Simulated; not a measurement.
# Be2H2 (singlet): wave-function methods side by side at angle Be2–Be1–H3 = 68.0°, 6-31G

Aim: climb from Hartree-Fock through coupled cluster and multireference methods for Be2H2 (singlet) at one geometry and basis, and see what each rung misses.

The runs use an electronic-structure code, Gaussian basis; 6-31G, core rule «outside noble gas», up to 2 orbitals frozen.

Plan: UHF; CCSD(T) on RHF; CCSD(T) on UHF; BCCD(T) on RHF; CISD; CCSDT(Q) on RHF; CCSDT(Q) on UHF; CCSDTQ on RHF; CCSDTQ on UHF; CASSCF and MRCISD+Q, 2 electrons in 2 orbitals; CASSCF and NEVPT2, 2 electrons in 2 orbitals; Full CI.

22 further runs of the same task are left out: 12 for a known fault of the program, 4 that didn't finish, 6 set aside as unsound or not needed.

## 1. The system

The geometry derives from a PBE0/def2-TZVP stationary point (not a proven minimum). One angle is set to the value named; bond lengths are kept.

4 atoms, charge 0, spin multiplicity 1.

Atoms are counted from 1 here; the program's logs count them from 0.

Bond lengths: Be1–H3 1.348 Å, Be2–H4 1.348 Å.

In the tables R marks a restricted determinant and U an unrestricted one; 'pair' is the active space of 2 electrons in 2 orbitals; energies count from the table's Hartree-Fock row.

## 2. UHF

The input, in.yaml:

```yaml
crystal:
  periodic: [false, false, false]
  atoms:
    - {symbol: Be, position_ang: [-0.985128, 0.000000, 0.588679]}
    - {symbol: Be, position_ang: [0.760378, 0.000000, -0.588679]}
    - {symbol: H, position_ang: [0.132015, 0.000000, 1.342202]}
    - {symbol: H, position_ang: [1.877521, 0.000000, -1.342202]}
basis:
  gaussian: {orbitals: 6-31G}
magnetization: {spin_polarized: true, initial_magnetization: 0}
hamiltonian: {xc: hf}
output: {orbitals: {seedname: orbitals}}
```

Command:

```sh
$ dft run in.yaml --threads 1 --pin off --events-out ev --progress --plain --max-ram 2393MiB
```

The program printed:

```text
Functional definition: HF
  name "HF"
  cite "Fock, Z. Phys. 61, 126 (1930) doi:10.1007/BF01340294"
  parent pbe
  exchange = exact_x
  correlation = 0
314 factors; integrals over basis functions are off by at most 2.1e-4 eV
mean field evaluation 1: about -822.9723 eV, gradient 6.9e0 eV
mean field evaluation 2: about -822.9676 eV, gradient 6.9e0 eV
mean field evaluation 4: about -823.9463 eV, gradient 6.0e-1 eV
mean field evaluation 8: about -823.9719 eV, gradient 4.3e-2 eV
mean field evaluation 16: about -823.9765 eV, gradient 2.2e-1 eV
mean field evaluation 32: about -824.0751 eV, gradient 1.1e0 eV
mean field evaluation 64: about -824.3869 eV, gradient 1.7e-1 eV
mean field evaluation 96: about -823.9846 eV, gradient 4.4e-2 eV
mean field -824.39159076 eV, -30.2958321679 hartree, gradient 1.0e-5 eV, S^2 0.760436; 4 other end points of the search recorded, 0 dependent functions left out
reference -824.39159076 eV, -30.2958321679 hartree; 5, 5 occupied and 17, 17 virtual orbitals, 314 factors
Total energy: -824.39159076 eV, -30.2958321679 hartree
```

Run time: 0.18 s. Hardware: 1 thread of INTEL XEON PLATINUM 8581C at 2.10GHz, shared host.

From the report: ⟨S²⟩ of the determinant 0.760 (pure singlet: 0.00). The determinant is far from a pure spin state, so its energy mixes those of several spin states (harmless only where they are near-degenerate, as at dissociation).

The unrestricted solution breaks the spin symmetry, so the restricted determinant is unstable here.

## 3. CCSD(T) on RHF

in.yaml: that of step 2 with these lines changed.

```diff
@@ -9,4 +9,3 @@
   gaussian: {orbitals: 6-31G}
-magnetization: {spin_polarized: true, initial_magnetization: 0}
-hamiltonian: {xc: hf}
-output: {orbitals: {seedname: orbitals}}
+magnetization: {spin_polarized: false}
+correlation: {method: ccsd_t, electrons: outside_noble_gas}
```

Launched as before.

The program printed (excerpt; [...] marks lines left out):

```text
Functional definition: HF
  name "HF"
  cite "Fock, Z. Phys. 61, 126 (1930) doi:10.1007/BF01340294"
  parent pbe
[...]
314 factors; integrals over basis functions are off by at most 2.1e-4 eV
[...]
mean field -823.97203827 eV, -30.2804138980 hartree, gradient 2.4e-6 eV, S^2 0.000000; 0 other end points of the search recorded, 0 dependent functions left out; unrestricted orbitals would lower it
[...]
2 core orbitals not correlated: weight in the atoms' cores, before any rotation towards them, 1.000 or more for the frozen orbitals, at most 0.000 for the correlated occupied ones
reference -823.97203827 eV, -30.2804138980 hartree; 3, 3 occupied and 17, 17 virtual orbitals, 314 factors
second order -1.38568341 eV of doubles, -0.00000000 eV of singles
cycle   1  -1.77433008 eV  change   -3.9e-1 eV  update   7.2e-2
[...]
cycle  14  -2.06827797 eV  change    5.1e-6 eV  update   3.0e-6
perturbative correction -0.04822111 eV, -0.0017720930 hartree
Total energy: -826.08853735 eV, -30.3581938045 hartree
```

Wall time 0.21 s (1 thread of INTEL XEON PLATINUM 8581C at 2.10GHz, shared host).

From the report: correlation -2.1165 eV; T1 0.049; largest double amplitude 0.16.

## 4. CCSD(T) on UHF

in.yaml: that of step 3 with these lines changed.

```diff
@@ -9,3 +9,3 @@
   gaussian: {orbitals: 6-31G}
-magnetization: {spin_polarized: false}
+magnetization: {spin_polarized: true, initial_magnetization: 0}
 correlation: {method: ccsd_t, electrons: outside_noble_gas}
```

The command is unchanged.

The program printed (excerpt; [...] marks lines left out):

```text
Functional definition: HF
  name "HF"
  cite "Fock, Z. Phys. 61, 126 (1930) doi:10.1007/BF01340294"
  parent pbe
[...]
314 factors; integrals over basis functions are off by at most 2.1e-4 eV
[...]
mean field -824.39159076 eV, -30.2958321679 hartree, gradient 3.5e-6 eV, S^2 0.760436; 11 other end points of the search recorded, 0 dependent functions left out
determinant -824.39159076 eV, -30.2958321679 hartree, with singles and doubles -825.98266723 eV, -30.3543031494 hartree
determinant -823.63709996 eV, -30.2681051424 hartree, with singles and doubles -825.55166278 eV, -30.3384640280 hartree
determinant -822.65788022 eV, -30.2321194807 hartree, with singles and doubles -824.62648078 eV, -30.3044642168 hartree
determinant -824.39159076 eV, -30.2958321679 hartree, with singles and doubles -826.03923414 eV, -30.3563819450 hartree
determinant -823.63709996 eV, -30.2681051424 hartree, with singles and doubles -825.62461588 eV, -30.3411450050 hartree
determinant -823.97203827 eV, -30.2804138980 hartree, with singles and doubles -826.03325199 eV, -30.3561621052 hartree
2 core orbitals not correlated: weight in the atoms' cores, before any rotation towards them, 1.000 or more for the frozen orbitals, at most 0.000 for the correlated occupied ones
reference -824.39159076 eV, -30.2958321679 hartree; 3, 3 occupied and 17, 17 virtual orbitals, 314 factors
second order -1.06522181 eV of doubles, -0.00000000 eV of singles
cycle   1  -1.64764380 eV  change   -4.3e-7 eV  update   4.5e-6
[...]
cycle   5  -1.64765187 eV  change   -9.1e-7 eV  update   1.4e-6
perturbative correction -0.03923551 eV, -0.0014418783 hartree
Total energy: -826.07847814 eV, -30.3578241356 hartree
```

Run time: 0.75 s. Hardware: 1 thread of INTEL XEON PLATINUM 8581C at 2.10GHz, shared host.

From the report: ⟨S²⟩ of the determinant 0.760 (pure singlet: 0.00); correlation -1.6869 eV; T1 0.108; largest double amplitude 0.11. The determinant is far from a pure spin state, so its energy mixes those of several spin states (harmless only where they are near-degenerate, as at dissociation).

## 5. BCCD(T) on RHF

in.yaml: that of step 4 with these lines changed.

```diff
@@ -9,3 +9,3 @@
   gaussian: {orbitals: 6-31G}
-magnetization: {spin_polarized: true, initial_magnetization: 0}
-correlation: {method: ccsd_t, electrons: outside_noble_gas}
+magnetization: {spin_polarized: false}
+correlation: {method: bccd_t, electrons: outside_noble_gas}
```

The command is unchanged.

The program printed (excerpt; [...] marks lines left out):

```text
Functional definition: HF
  name "HF"
  cite "Fock, Z. Phys. 61, 126 (1930) doi:10.1007/BF01340294"
  parent pbe
[...]
314 factors; integrals over basis functions are off by at most 2.1e-4 eV
[...]
mean field -823.97203827 eV, -30.2804138980 hartree, gradient 2.4e-6 eV, S^2 0.000000; 0 other end points of the search recorded, 0 dependent functions left out; unrestricted orbitals would lower it
[...]
2 core orbitals not correlated: weight in the atoms' cores, before any rotation towards them, 1.000 or more for the frozen orbitals, at most 0.000 for the correlated occupied ones
reference -823.97203827 eV, -30.2804138980 hartree; 3, 3 occupied and 17, 17 virtual orbitals, 314 factors
second order -1.38568341 eV of doubles, -0.00000000 eV of singles
cycle   1  -1.78219262 eV  change   -4.0e-1 eV  update   7.2e-2
[...]
cycle  14  -2.06684420 eV  change    2.7e-6 eV  update   2.5e-6
perturbative correction -0.04925808 eV, -0.0018102011 hartree
Total energy: -826.08814055 eV, -30.3581792227 hartree
```

Wall time 0.24 s (1 thread of INTEL XEON PLATINUM 8581C at 2.10GHz, shared host).

From the report: correlation -2.1161 eV; largest double amplitude 0.16.

## 6. CISD

in.yaml: that of step 5 with these lines changed.

```diff
@@ -9,3 +9,2 @@
   gaussian: {orbitals: 6-31G}
-magnetization: {spin_polarized: false}
-correlation: {method: bccd_t, electrons: outside_noble_gas}
+correlation: {active_space: {ras: {orbitals: [3, 0, 17], electrons: 6, max_holes: 2, max_particles: 2}, fixed_orbitals: true}}
```

Launched as before.

The program printed:

```text
Functional definition: HF
  name "HF"
  cite "Fock, Z. Phys. 61, 126 (1930) doi:10.1007/BF01340294"
  parent pbe
  exchange = exact_x
  correlation = 0
314 factors; integrals over basis functions are off by at most 2.1e-4 eV
mean field evaluation 1: about -822.9723 eV, gradient 9.8e0 eV
mean field evaluation 2: about -822.9676 eV, gradient 9.8e0 eV
mean field evaluation 4: about -823.9463 eV, gradient 8.5e-1 eV
mean field evaluation 8: about -823.9721 eV, gradient 1.6e-2 eV
mean field -823.97203827 eV, -30.2804138980 hartree, gradient 2.4e-6 eV, S^2 0.000000; 0 other end points of the search recorded, 0 dependent functions left out
reference -823.97203827 eV, -30.2804138980 hartree; 5, 5 occupied and 17, 17 virtual orbitals, 314 factors
state -825.93259615 eV, -30.3524630713 hartree
Total energy: -825.93259615 eV, -30.3524630713 hartree
```

Wall time 0.24 s (1 thread of INTEL XEON PLATINUM 8581C at 2.10GHz, shared host).

From the report: 2,248 determinants.

## 7. CCSDT(Q) on RHF

in.yaml: that of step 6 with these lines changed.

```diff
@@ -9,2 +9,3 @@
   gaussian: {orbitals: 6-31G}
-correlation: {active_space: {ras: {orbitals: [3, 0, 17], electrons: 6, max_holes: 2, max_particles: 2}, fixed_orbitals: true}}
+magnetization: {spin_polarized: false}
+correlation: {method: ccsdt_q, electrons: outside_noble_gas}
```

Same command.

The program printed (excerpt; [...] marks lines left out):

```text
Functional definition: HF
  name "HF"
  cite "Fock, Z. Phys. 61, 126 (1930) doi:10.1007/BF01340294"
  parent pbe
[...]
502 factors; integrals over basis functions are off by at most 1.6e-7 eV
[...]
mean field -823.97204891 eV, -30.2804142890 hartree, gradient 2.4e-6 eV, S^2 0.000000; 0 other end points of the search recorded, 0 dependent functions left out; unrestricted orbitals would lower it
[...]
2 core orbitals not correlated: weight in the atoms' cores, before any rotation towards them, 1.000 or more for the frozen orbitals, at most 0.000 for the correlated occupied ones
reference -823.97204891 eV, -30.2804142890 hartree; 3, 3 occupied and 17, 17 virtual orbitals, 502 factors
second order -1.38571427 eV of doubles, -0.00000000 eV of singles
cycle   1  -1.77435083 eV  change   -3.9e-1 eV  update   7.4e-2
[...]
cycle  21  -2.13992028 eV  change    1.3e-7 eV  update   1.5e-7
perturbative correction -0.00266905 eV, -0.0000980858 hartree
Total energy: -826.11463824 eV, -30.3591529947 hartree
```

It took 0.45 s on 1 thread of INTEL XEON PLATINUM 8581C at 2.10GHz, shared host.

From the report: correlation -2.1426 eV; T1 0.056; largest double amplitude 0.18.

## 8. CCSDT(Q) on UHF

in.yaml: that of step 7 with these lines changed.

```diff
@@ -9,3 +9,3 @@
   gaussian: {orbitals: 6-31G}
-magnetization: {spin_polarized: false}
+magnetization: {spin_polarized: true, initial_magnetization: 0}
 correlation: {method: ccsdt_q, electrons: outside_noble_gas}
```

Same command.

The program printed (excerpt; [...] marks lines left out):

```text
Functional definition: HF
  name "HF"
  cite "Fock, Z. Phys. 61, 126 (1930) doi:10.1007/BF01340294"
  parent pbe
[...]
502 factors; integrals over basis functions are off by at most 1.6e-7 eV
[...]
mean field -824.39161117 eV, -30.2958329178 hartree, gradient 3.5e-6 eV, S^2 0.760441; 11 other end points of the search recorded, 0 dependent functions left out
determinant -824.39161117 eV, -30.2958329178 hartree, with singles and doubles -825.98270454 eV, -30.3543045206 hartree
determinant -823.63712016 eV, -30.2681058844 hartree, with singles and doubles -825.55170603 eV, -30.3384656174 hartree
determinant -822.65790167 eV, -30.2321202689 hartree, with singles and doubles -824.62652008 eV, -30.3044656610 hartree
determinant -824.39161117 eV, -30.2958329178 hartree, with singles and doubles -826.03926499 eV, -30.3563830789 hartree
determinant -823.63712016 eV, -30.2681058844 hartree, with singles and doubles -825.62465050 eV, -30.3411462775 hartree
determinant -823.97204891 eV, -30.2804142890 hartree, with singles and doubles -826.03328568 eV, -30.3561633432 hartree
2 core orbitals not correlated: weight in the atoms' cores, before any rotation towards them, 1.000 or more for the frozen orbitals, at most 0.000 for the correlated occupied ones
reference -824.39161117 eV, -30.2958329178 hartree; 3, 3 occupied and 17, 17 virtual orbitals, 502 factors
second order -1.06524130 eV of doubles, -0.00000000 eV of singles
cycle   1  -1.37108831 eV  change   -3.1e-1 eV  update   6.0e-2
[...]
cycle  42  -1.71961093 eV  change    2.7e-7 eV  update   1.3e-7
perturbative correction -0.00391901 eV, -0.0001440210 hartree
Total energy: -826.11514111 eV, -30.3591714750 hartree
```

It took 2.2 s on 1 thread of INTEL XEON PLATINUM 8581C at 2.10GHz, shared host.

From the report: ⟨S²⟩ of the determinant 0.760 (pure singlet: 0.00); correlation -1.7235 eV; T1 0.167; largest double amplitude 0.21. The determinant is far from a pure spin state, so its energy mixes those of several spin states (harmless only where they are near-degenerate, as at dissociation).

(Part 1 of 2 ends here.)

Hardware for the timed runs behind this: one thread of Intel Xeon Platinum 8581C. The machines were shared, and the program was a development build.
